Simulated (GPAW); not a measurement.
Si: single point with TB-mBJ

The system is Si.

```
Si
1.0
     3.83132    0.00000    0.00000
    -1.91566    3.31802    0.00000
     0.00000    0.00000    6.33262
Si
4
Direct
  0.66667 0.33333 0.93699
  0.33333 0.66667 0.43699
  0.66667 0.33333 0.56301
  0.33333 0.66667 0.06301
```

This isn't the form of Si at room conditions, which is diamond.

```
Program             : GPAW 26.7.0
Task                : single point
Functional          : TB-mBJ
Potentials or basis : GPAW PAW data sets for LDA (gpaw-data 1.2.1)
Cutoff              : 600 eV
Basis               : pw
k mesh              : 8 × 8 × 4
Occupations         : fermi-dirac, width 0.05 eV
Spin                : no spin polarisation
Maxiter             : 150
```

```
Band gap on the k mesh : 1.05 eV, indirect (least direct gap 1.74 eV)
```

Levels at points of the mesh, in eV from the valence-band top:
```csv
k point,band 5,band 6,band 7,band 8,band 9,band 10,band 11,band 12
"(0.00, 0.00, 0.00)",-1.42,-0.35,0.00,0.00,1.74,2.61,2.61,3.03
"(0.00, 0.00, 0.50)",-0.85,-0.85,-0.85,-0.85,2.51,2.51,3.55,3.55
"(0.50, 0.50, 0.00)",-4.34,-2.85,-2.68,-1.32,1.05,2.98,3.39,3.67
"(0.50, 0.50, 0.50)",-2.26,-2.26,-2.23,-2.23,1.57,1.57,2.24,2.24
```

Run time: 87 s on 1 thread of Arm Neoverse V2, with other jobs on the host, peak memory 0.23 GiB.

Caveat: a model potential gives levels but no total energy. A k mesh can miss the band edges.
